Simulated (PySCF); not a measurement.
# C₆H₄FNO₂: NMR shifts in gas and solvents

How much does a dielectric continuum move those of the NMR shifts of C₆H₄FNO₂ (`O=[N+]([O-])c1cccc(F)c1`) that were run in one?

Programs: PySCF 2.14.0, with density-fitted response routines of our own. Each step states its level of theory. These are calculated values for one molecule, in the gas phase or a continuum, unless marked as measured. Atoms are numbered from 0 throughout.

**The experiment to reproduce.**

From Viesser, Ducati, Tormena, Autschbach, PCCP 2018 (ESI), for a solution: 13C shift of C7 in CDCl3 against TMS 162.56 ppm.

From G. Saielli, R. Bini, A. Bagno, Computational 19F NMR. 2. Organic compounds, RSC Adv. 2014, ESI (exp. from Berger-Braun-Kalinowski 1994 and Everett 1995): 19F shift of F8 against CFCl3 (phase not stated) -109.6 ppm.

How close the calculation comes is told below.

### Step 1. The molecule as given

14 atoms, charge 0, multiplicity 1; geometry from: GFN2-xTB. The atoms were then displaced at random by about 0.01 Å, so the start is not that level's minimum.

Bonds of the start (Å): O0–N1 1.20, N1–O2 1.20, N1–C3 1.41, C3–C4 1.41, C4–C5 1.38, C5–C6 1.37, C6–C7 1.39, C7–F8 1.35, C7–C9 1.36, C9–C3 1.41, C4–H10 1.07, C5–H11 1.08, C6–H12 1.11, C9–H13 1.08.

### Step 2. Optimising the geometry at PBE0-D3(BJ)/def2-TZVP

What the job is given:

```
{"job": {"xc": "PBE0", "basis": "def2-TZVP", "d3": "d3bj", "grid": 2, "shake": 0.01, "kind": "geom"}, "charge": 0, "multiplicity": 1}
O      2.685350     1.477160     0.197430
N      2.283750     0.358550     0.035000
O      2.995460    -0.598090    -0.107580
C      0.894670     0.129410     0.007710
C      0.384770    -1.172800    -0.177450
C     -0.981770    -1.382410    -0.192630
C     -1.850570    -0.332310    -0.037110
C     -1.342130     0.955460     0.133430
F     -2.217200     1.975560     0.305080
C     -0.002660     1.202450     0.176330
H      1.084670    -1.976450    -0.275090
H     -1.353350    -2.385530    -0.321080
H     -2.955840    -0.472380    -0.062030
H      0.367700     2.206320     0.310220
```

Run with:

```sh
> OMP_NUM_THREADS=2 python probes_run.py task.json out
```

One launch serves the whole session: the jobs run in the order shown.

Standard output:

```text
step   0  E = -535.62938886  max force = 0.063366
step   1  E = -535.63380459  max force = 0.010283
step   2  E = -535.63464187  max force = 0.004119
step   3  E = -535.63412831  max force = 0.012766
step   4  E = -535.63488710  max force = 0.002058
step   5  E = -535.63476976  max force = 0.003559
step   6  E = -535.63492972  max force = 0.002437
step   7  E = -535.63494578  max force = 0.003971
step   8  E = -535.63499115  max force = 0.000824
step   9  E = -535.63500369  max force = 0.001453
step  10  E = -535.63502356  max force = 0.000713
step  11  E = -535.63503280  max force = 0.000754
step  12  E = -535.63504014  max force = 0.000490
step  13  E = -535.63504189  max force = 0.000098
optimisation converged
```

It took 12 min on 2 threads of Intel Xeon at 2.70GHz, shared host; peak memory 2.5 GiB.

The steps of the relaxation: (the energy doesn't fall at every step)

| step | energy from step 0 (eV) | largest force component (eV/Å) |
| --- | --- | --- |
| 0 | 0.0000 | 3.2584 |
| 1 | -0.1202 | 0.5288 |
| 2 | -0.1429 | 0.2118 |
| 3 | -0.1290 | 0.6565 |
| 4 | -0.1496 | 0.1058 |
| 5 | -0.1464 | 0.1830 |
| 6 | -0.1508 | 0.1253 |
| 7 | -0.1512 | 0.2042 |
| 8 | -0.1524 | 0.0424 |
| 9 | -0.1528 | 0.0747 |
| 10 | -0.1533 | 0.0367 |
| 11 | -0.1536 | 0.0388 |
| 12 | -0.1538 | 0.0252 |
| 13 | -0.1538 | 0.0050 |

Close pairs (by a distance rule), those that changed most:

| bond | before (Å) | after (Å) | change (Å) |
| --- | --- | --- | --- |
| N1–C3 | 1.408 | 1.469 | +0.061 |
| C6–H12 | 1.114 | 1.083 | -0.032 |
| C3–C4 | 1.411 | 1.383 | -0.028 |
| C3–C9 | 1.409 | 1.383 | -0.025 |
| C7–F8 | 1.355 | 1.334 | -0.021 |
| C7–C9 | 1.363 | 1.379 | +0.016 |
| C5–C6 | 1.372 | 1.387 | +0.015 |
| O0–N1 | 1.200 | 1.211 | +0.012 |

The final coordinates are the input of the step that follows.

| at the end point | value |
| --- | --- |
| point group (found at 0.08 Å tolerance) | Cs |
| rotational constants (GHz, main isotopes) | 2.754, 0.979, 0.722 |
| dipole moment (D) | 3.94 |

### Step 3. Shielding tensors: PBE0/pcSseg-2

What the job is given:

```
{"job": {"kind": "nmr", "xc": "PBE0", "basis": "pcSseg-2"}, "charge": 0, "multiplicity": 1}
O      2.690402     1.465582     0.166423
N      2.295007     0.320932     0.181967
O      2.998738    -0.659250     0.284134
C      0.846354     0.103954     0.067361
C      0.359265    -1.190052     0.082699
C     -1.009191    -1.377401    -0.027000
C     -1.864215    -0.292479    -0.148305
C     -1.328815     0.983161    -0.157901
F     -2.149998     2.027531    -0.273575
C      0.026908     1.212215    -0.051774
H      1.046657    -2.018226     0.178752
H     -1.416221    -2.380787    -0.017874
H     -2.935887    -0.419941    -0.235379
H      0.437440     2.211896    -0.060865
```

Method: GIAO PBE0/pcSseg-2 NMR shielding, non-relativistic, gas phase.

Standard output:

```text
coarse grid: 13320 points
cycle   1  E = -535.3526144571  dE =  2.338e+00  |g| = 1.239e+00  |ddm| = 3.340e+00
cycle   2  E = -534.7766989968  dE =  5.759e-01  |g| = 2.277e+00  |ddm| = 2.356e+00
cycle   3  E = -535.6148421522  dE = -8.381e-01  |g| = 1.560e-01  |ddm| = 1.575e+00
cycle   4  E = -535.6162724998  dE = -1.430e-03  |g| = 1.315e-01  |ddm| = 2.075e-01
cycle   5  E = -535.6202855690  dE = -4.013e-03  |g| = 3.540e-02  |ddm| = 1.032e-01
cycle   6  E = -535.6205112349  dE = -2.257e-04  |g| = 1.565e-02  |ddm| = 3.194e-02
cycle   7  E = -535.6205518924  dE = -4.066e-05  |g| = 5.070e-03  |ddm| = 1.275e-02
cycle   8  E = -535.6205572586  dE = -5.366e-06  |g| = 1.093e-03  |ddm| = 4.094e-03
final grid: 133752 points
cycle   9  E = -535.6176641852  dE = -9.553e-05  |g| = 1.220e-02  |ddm| = 7.967e-02
cycle  10  E = -535.6176129435  dE =  5.124e-05  |g| = 2.100e-02  |ddm| = 2.290e-02
cycle  11  E = -535.6176918284  dE = -7.888e-05  |g| = 2.414e-03  |ddm| = 1.444e-02
cycle  12  E = -535.6176927835  dE = -9.551e-07  |g| = 1.144e-03  |ddm| = 2.275e-03
cycle  13  E = -535.6176930005  dE = -2.170e-07  |g| = 4.014e-04  |ddm| = 9.889e-04
cycle  14  E = -535.6176930310  dE = -3.051e-08  |g| = 1.053e-04  |ddm| = 3.205e-04
cycle  15  E = -535.6176930332  dE = -2.228e-09  |g| = 3.815e-05  |ddm| = 9.670e-05
cycle  16  E = -535.6176930335  dE = -3.124e-10  |g| = 7.576e-06  |ddm| = 3.047e-05
converged SCF energy = -535.6176930335

GIAO shielding tensors (ppm)
atom      isotropic    diamagn.    paramagn.     s11        s22        s33       span
  0 O     -289.675     395.860    -685.534   -638.912   -428.221    198.108    837.020
  1 N     -138.079     305.783    -443.862   -284.720   -179.053     49.536    334.256
  2 O     -291.465     395.702    -687.167   -642.800   -429.997    198.402    841.202
  3 C       26.630     258.631    -232.001    -54.063     32.147    101.808    155.871
  4 C       57.282     256.555    -199.273    -36.936     27.591    181.191    218.127
  5 C       46.276     253.609    -207.334    -61.527     24.397    175.958    237.485
  6 C       55.001     256.215    -201.214    -37.773     35.420    167.357    205.130
  7 C       10.207     252.796    -242.588    -75.735     24.947     81.410    157.145
  8 F      286.477     468.050    -181.573    203.161    289.183    367.087    163.927
  9 C       65.022     256.809    -191.787     -9.086     33.718    170.434    179.520
 10 H       22.937      31.749      -8.812     19.183     23.104     26.523      7.341
 11 H       23.734      30.312      -6.578     20.241     23.955     27.006      6.765
 12 H       23.862      30.012      -6.150     20.862     23.323     27.401      6.539
 13 H       23.031      31.284      -8.253     19.168     22.923     27.001      7.833
```

Wall time 1.8 min (2 threads of Intel Xeon at 2.70GHz, shared host); peak memory 2.5 GiB.

The references, computed at this level on geometries of the same kind, shield at (ppm): 1H TMS 31.52, 13C TMS 186.0, 19F CFCl3 174.3, 15N NH3 263.8, 17O H2O 329.5. Their shielding less the atom's gives the shift. The references are single molecules in the gas phase, so shifts against H2O, NH3 or PH3 are not on the usual liquid scales. Atoms listed in one row are averaged.

| atoms | environment | σ (ppm) | δ (ppm) | measured |
| --- | --- | --- | --- | --- |
| C7 | aromatic carbon bearing fluorine | 10.2 | 175.8 | 162.6 [a] |
| C3 | aromatic carbon bearing nitrogen | 26.6 | 159.4 | – |
| C5 | aromatic CH | 46.3 | 139.8 | – |
| C6 | aromatic CH | 55.0 | 131.0 | – |
| C4 | aromatic CH | 57.3 | 128.8 | – |
| C9 | aromatic CH | 65.0 | 121.0 | – |
| H10 | hydrogen on an aromatic CH | 22.94 | 8.59 | – |
| H13 | hydrogen on an aromatic CH | 23.03 | 8.49 | – |
| H11 | hydrogen on an aromatic CH | 23.73 | 7.79 | – |
| H12 | hydrogen on an aromatic CH | 23.86 | 7.66 | – |
| O0, O2 | oxygen bonded to N | -290.6 | 620.1 | – |
| N1 | nitro nitrogen | -138.1 | 401.9 | – |
| F8 | aryl fluorine | 286.5 | -112.2 | -109.6 [b] |

Measured data from: [a] solution, CDCl3; Viesser, Ducati, Tormena, Autschbach, PCCP 2018 (ESI), against TMS; [b] G. Saielli, R. Bini, A. Bagno, Computational 19F NMR. 2. Organic compounds, RSC Adv. 2014, ESI (exp. from Berger-Braun-Kalinowski 1994 and Everett 1995), against CFCl3.

Charges from the same density, by scheme (e):

| atoms | Mulliken | IAO | Hirshfeld | ESP fit |
| --- | --- | --- | --- | --- |
| O0, O2 | -0.33 | -0.39 | -0.18 | -0.42 |
| N1 | 0.46 | 0.58 | 0.23 | 0.69 |
| C3 | -0.01 | 0.04 | 0.03 | 0.27 |
| C4 | 0.03 | -0.15 | -0.05 | -0.39 |
| C5 | -0.01 | -0.13 | -0.03 | 0.03 |
| C6 | -0.07 | -0.17 | -0.05 | -0.39 |
| C7 | 0.37 | 0.31 | 0.10 | 0.54 |
| F8 | -0.26 | -0.26 | -0.08 | -0.22 |
| C9 | -0.06 | -0.18 | -0.06 | -0.49 |

Mayer bond orders: O0–N1 1.57, N1–O2 1.57, N1–C3 0.97, C3–C4 1.42, C4–C5 1.39, C5–C6 1.36, C6–C7 1.48, C7–F8 0.82, C7–C9 1.44, C9–C3 1.34.

Ring of atoms C3, C4, C5, C6, C7, C9: NICS(0) -11.0, NICS(1) -10.3, NICS(1)zz -27.4 ppm.

### Step 4. NMR shieldings: KT3/pcSseg-2

Same as in step 3 but for these lines:

```diff
@@ -1,2 +1,2 @@
-{"job": {"kind": "nmr", "xc": "PBE0", "basis": "pcSseg-2"}, "charge": 0, "multiplicity": 1}
+{"job": {"kind": "nmr", "xc": "KT3", "basis": "pcSseg-2", "pop": false}, "charge": 0, "multiplicity": 1}
 O      2.690402     1.465582     0.166423
```

Method: GIAO KT3/pcSseg-2 NMR shielding, non-relativistic, gas phase.

Standard output:

```text
coarse grid: 13320 points
cycle   1  E = -543.6094840021  dE =  2.079e+00  |g| = 1.378e+00  |ddm| = 4.078e+00
cycle   2  E = -542.4013407246  dE =  1.208e+00  |g| = 2.971e+00  |ddm| = 3.802e+00
cycle   3  E = -543.9125355960  dE = -1.511e+00  |g| = 3.270e-01  |ddm| = 2.896e+00
cycle   4  E = -543.9222077773  dE = -9.672e-03  |g| = 2.642e-01  |ddm| = 4.654e-01
cycle   5  E = -543.9374642557  dE = -1.526e-02  |g| = 1.248e-01  |ddm| = 2.376e-01
cycle   6  E = -543.9403334114  dE = -2.869e-03  |g| = 6.065e-02  |ddm| = 1.091e-01
cycle   7  E = -543.9410507966  dE = -7.174e-04  |g| = 1.550e-02  |ddm| = 4.748e-02
cycle   8  E = -543.9411059287  dE = -5.513e-05  |g| = 4.429e-03  |ddm| = 1.377e-02
cycle   9  E = -543.9411105794  dE = -4.651e-06  |g| = 1.251e-03  |ddm| = 5.628e-03
final grid: 133752 points
cycle  10  E = -543.9587857029  dE = -6.312e-04  |g| = 2.491e-02  |ddm| = 4.726e-01
cycle  11  E = -543.9585179558  dE =  2.677e-04  |g| = 4.747e-02  |ddm| = 6.134e-02
cycle  12  E = -543.9588715207  dE = -3.536e-04  |g| = 5.733e-03  |ddm| = 4.334e-02
cycle  13  E = -543.9588747328  dE = -3.212e-06  |g| = 4.096e-03  |ddm| = 5.693e-03
cycle  14  E = -543.9588776087  dE = -2.876e-06  |g| = 1.641e-03  |ddm| = 3.247e-03
cycle  15  E = -543.9588781207  dE = -5.120e-07  |g| = 4.277e-04  |ddm| = 1.407e-03
cycle  16  E = -543.9588781561  dE = -3.538e-08  |g| = 1.480e-04  |ddm| = 4.396e-04
cycle  17  E = -543.9588781615  dE = -5.429e-09  |g| = 3.328e-05  |ddm| = 1.520e-04
cycle  18  E = -543.9588781618  dE = -2.847e-10  |g| = 1.279e-05  |ddm| = 4.675e-05
converged SCF energy = -543.9588781618

GIAO shielding tensors (ppm)
atom      isotropic    diamagn.    paramagn.     s11        s22        s33       span
  0 O     -245.634     396.538    -642.172   -555.671   -368.146    186.916    742.587
  1 N     -105.308     304.429    -409.737   -232.112   -125.036     41.225    273.337
  2 O     -247.535     396.363    -643.898   -558.593   -370.081    186.067    744.660
  3 C       34.986     265.051    -230.065    -35.470     39.120    101.308    136.778
  4 C       66.047     260.584    -194.537    -19.047     40.713    176.474    195.521
  5 C       55.556     257.241    -201.685    -42.331     39.016    169.982    212.314
  6 C       63.949     258.978    -195.029    -19.652     48.506    162.992    182.643
  7 C       17.668     255.621    -237.954    -53.620     28.433     78.189    131.809
  8 F      271.512     467.816    -196.304    189.075    278.985    346.476    157.402
  9 C       73.501     260.588    -187.086      7.479     46.507    166.518    159.038
 10 H       23.397      31.350      -7.953     19.848     23.685     26.659      6.811
 11 H       24.141      28.954      -4.813     20.770     24.636     27.018      6.249
 12 H       24.289      28.774      -4.485     21.479     24.000     27.388      5.909
 13 H       23.475      31.135      -7.660     19.840     23.480     27.103      7.263
```

Run time: 1.9 min. Hardware: 2 threads of Intel Xeon at 2.70GHz, shared host; peak memory 2.1 GiB.

In short: δ C7 165.6, C3 148.3, C5 127.7, C6 119.3, H10 8.23, H13 8.16 ppm.

### Step 5. Shielding tensors: wB97X-D/pcSseg-2

Same as in step 4 but for these lines:

```diff
@@ -1,2 +1,2 @@
-{"job": {"kind": "nmr", "xc": "KT3", "basis": "pcSseg-2", "pop": false}, "charge": 0, "multiplicity": 1}
+{"job": {"kind": "nmr", "xc": "wB97X-D", "basis": "pcSseg-2", "pop": false}, "charge": 0, "multiplicity": 1}
 O      2.690402     1.465582     0.166423
```

With the program's defaults for keys left out, this is: GIAO wB97X-D/pcSseg-2 NMR shielding, non-relativistic, gas phase.

Standard output:

```text
coarse grid: 13320 points
cycle   1  E = -535.7008263354  dE =  2.675e+00  |g| = 1.333e+00  |ddm| = 3.253e+00
cycle   2  E = -535.4206379157  dE =  2.802e-01  |g| = 1.967e+00  |ddm| = 2.051e+00
cycle   3  E = -536.0170660548  dE = -5.964e-01  |g| = 9.887e-02  |ddm| = 1.217e+00
cycle   4  E = -536.0182149027  dE = -1.149e-03  |g| = 7.027e-02  |ddm| = 1.253e-01
cycle   5  E = -536.0192779799  dE = -1.063e-03  |g| = 1.588e-02  |ddm| = 5.588e-02
cycle   6  E = -536.0193355974  dE = -5.762e-05  |g| = 7.089e-03  |ddm| = 1.788e-02
cycle   7  E = -536.0193457554  dE = -1.016e-05  |g| = 3.821e-03  |ddm| = 8.034e-03
cycle   8  E = -536.0193492083  dE = -3.453e-06  |g| = 1.388e-03  |ddm| = 4.279e-03
final grid: 133752 points
cycle   9  E = -536.0151030514  dE = -2.681e-04  |g| = 1.014e-02  |ddm| = 1.029e-01
cycle  10  E = -536.0150979987  dE =  5.053e-06  |g| = 1.220e-02  |ddm| = 1.607e-02
cycle  11  E = -536.0151196276  dE = -2.163e-05  |g| = 1.606e-03  |ddm| = 7.952e-03
cycle  12  E = -536.0151198461  dE = -2.185e-07  |g| = 1.241e-03  |ddm| = 1.702e-03
cycle  13  E = -536.0151201091  dE = -2.630e-07  |g| = 2.276e-04  |ddm| = 1.012e-03
cycle  14  E = -536.0151201194  dE = -1.025e-08  |g| = 6.498e-05  |ddm| = 2.355e-04
cycle  15  E = -536.0151201207  dE = -1.281e-09  |g| = 3.690e-05  |ddm| = 8.864e-05
cycle  16  E = -536.0151201211  dE = -4.839e-10  |g| = 8.677e-06  |ddm| = 5.740e-05
converged SCF energy = -536.0151201211

GIAO shielding tensors (ppm)
atom      isotropic    diamagn.    paramagn.     s11        s22        s33       span
  0 O     -298.050     394.834    -692.883   -650.274   -440.027    196.152    846.427
  1 N     -146.269     306.510    -452.778   -297.709   -190.477     49.380    347.090
  2 O     -299.690     394.670    -694.360   -654.217   -441.647    196.795    851.012
  3 C       24.859     258.295    -233.436    -58.739     32.797    100.519    159.257
  4 C       55.931     254.275    -198.344    -40.193     26.913    181.074    221.266
  5 C       44.825     252.141    -207.317    -65.585     23.585    176.474    242.060
  6 C       53.699     253.982    -200.283    -41.099     34.769    167.429    208.528
  7 C        8.917     252.633    -243.717    -80.236     25.224     81.761    161.997
  8 F      293.845     469.219    -175.373    213.494    297.214    370.828    157.334
  9 C       63.513     254.372    -190.858    -12.258     32.634    170.164    182.422
 10 H       23.025      31.587      -8.562     19.254     23.214     26.608      7.355
 11 H       23.817      30.626      -6.808     20.371     23.989     27.091      6.720
 12 H       23.951      30.022      -6.071     20.937     23.415     27.502      6.565
 13 H       23.109      31.015      -7.906     19.213     23.025     27.088      7.875
```

Run time: 2.3 min. Hardware: 2 threads of Intel Xeon at 2.70GHz, shared host; peak memory 2.8 GiB.

Key values: δ C7 177.4, C3 161.4, C5 141.5, C6 132.6, H10 8.61, H13 8.53 ppm.

### Step 6. Shielding tensors: B97-2/pcSseg-2

Same as in step 5 but for these lines:

```diff
@@ -1,2 +1,2 @@
-{"job": {"kind": "nmr", "xc": "wB97X-D", "basis": "pcSseg-2", "pop": false}, "charge": 0, "multiplicity": 1}
+{"job": {"kind": "nmr", "xc": "B97-2", "basis": "pcSseg-2", "pop": false}, "charge": 0, "multiplicity": 1}
 O      2.690402     1.465582     0.166423
```

Method: GIAO B97-2/pcSseg-2 NMR shielding, non-relativistic, gas phase.

Standard output:

```text
coarse grid: 13320 points
cycle   1  E = -535.7348268705  dE =  2.286e+00  |g| = 1.269e+00  |ddm| = 3.328e+00
cycle   2  E = -535.0882166461  dE =  6.466e-01  |g| = 2.369e+00  |ddm| = 2.512e+00
cycle   3  E = -536.0076196665  dE = -9.194e-01  |g| = 1.749e-01  |ddm| = 1.710e+00
cycle   4  E = -536.0097527848  dE = -2.133e-03  |g| = 1.436e-01  |ddm| = 2.325e-01
cycle   5  E = -536.0145809590  dE = -4.828e-03  |g| = 4.231e-02  |ddm| = 1.146e-01
cycle   6  E = -536.0149126203  dE = -3.317e-04  |g| = 1.853e-02  |ddm| = 3.761e-02
cycle   7  E = -536.0149718788  dE = -5.926e-05  |g| = 5.648e-03  |ddm| = 1.479e-02
cycle   8  E = -536.0149785435  dE = -6.665e-06  |g| = 1.271e-03  |ddm| = 4.538e-03
final grid: 133752 points
cycle   9  E = -536.0122151841  dE = -1.438e-04  |g| = 7.311e-03  |ddm| = 1.193e-01
cycle  10  E = -536.0122013572  dE =  1.383e-05  |g| = 1.131e-02  |ddm| = 1.499e-02
cycle  11  E = -536.0122218892  dE = -2.053e-05  |g| = 3.330e-03  |ddm| = 1.003e-02
cycle  12  E = -536.0122239366  dE = -2.047e-06  |g| = 7.174e-04  |ddm| = 2.492e-03
cycle  13  E = -536.0122240126  dE = -7.600e-08  |g| = 3.250e-04  |ddm| = 6.346e-04
cycle  14  E = -536.0122240328  dE = -2.024e-08  |g| = 3.753e-05  |ddm| = 2.102e-04
cycle  15  E = -536.0122240330  dE = -1.880e-10  |g| = 1.879e-05  |ddm| = 4.644e-05
converged SCF energy = -536.0122240330

GIAO shielding tensors (ppm)
atom      isotropic    diamagn.    paramagn.     s11        s22        s33       span
  0 O     -281.273     396.116    -677.389   -625.218   -416.443    197.840    823.058
  1 N     -131.926     306.168    -438.094   -274.237   -170.239     48.697    322.934
  2 O     -282.975     395.962    -678.937   -628.793   -418.167    198.036    826.829
  3 C       28.629     259.719    -231.090    -49.435     33.271    102.050    151.485
  4 C       59.268     256.962    -197.694    -32.791     30.595    180.001    212.792
  5 C       48.629     254.093    -205.465    -56.825     28.057    174.654    231.479
  6 C       57.143     256.292    -199.148    -33.491     38.351    166.570    200.061
  7 C       12.511     253.392    -240.882    -70.340     26.626     81.246    151.586
  8 F      287.784     468.516    -180.732    205.316    290.744    367.293    161.977
  9 C       66.855     257.198    -190.344     -5.523     36.401    169.686    175.209
 10 H       23.123      31.852      -8.729     19.394     23.325     26.649      7.255
 11 H       23.916      30.407      -6.490     20.456     24.183     27.111      6.655
 12 H       24.048      29.992      -5.943     21.064     23.566     27.515      6.452
 13 H       23.216      31.377      -8.161     19.372     23.136     27.139      7.767
```

It took 99 s on 2 threads of Intel Xeon at 2.70GHz, shared host; peak memory 2.8 GiB.

This run: δ C7 172.9, C3 156.7, C5 136.7, C6 128.2, H10 8.51, H13 8.42 ppm.

(Continued in part 2 of 2.)
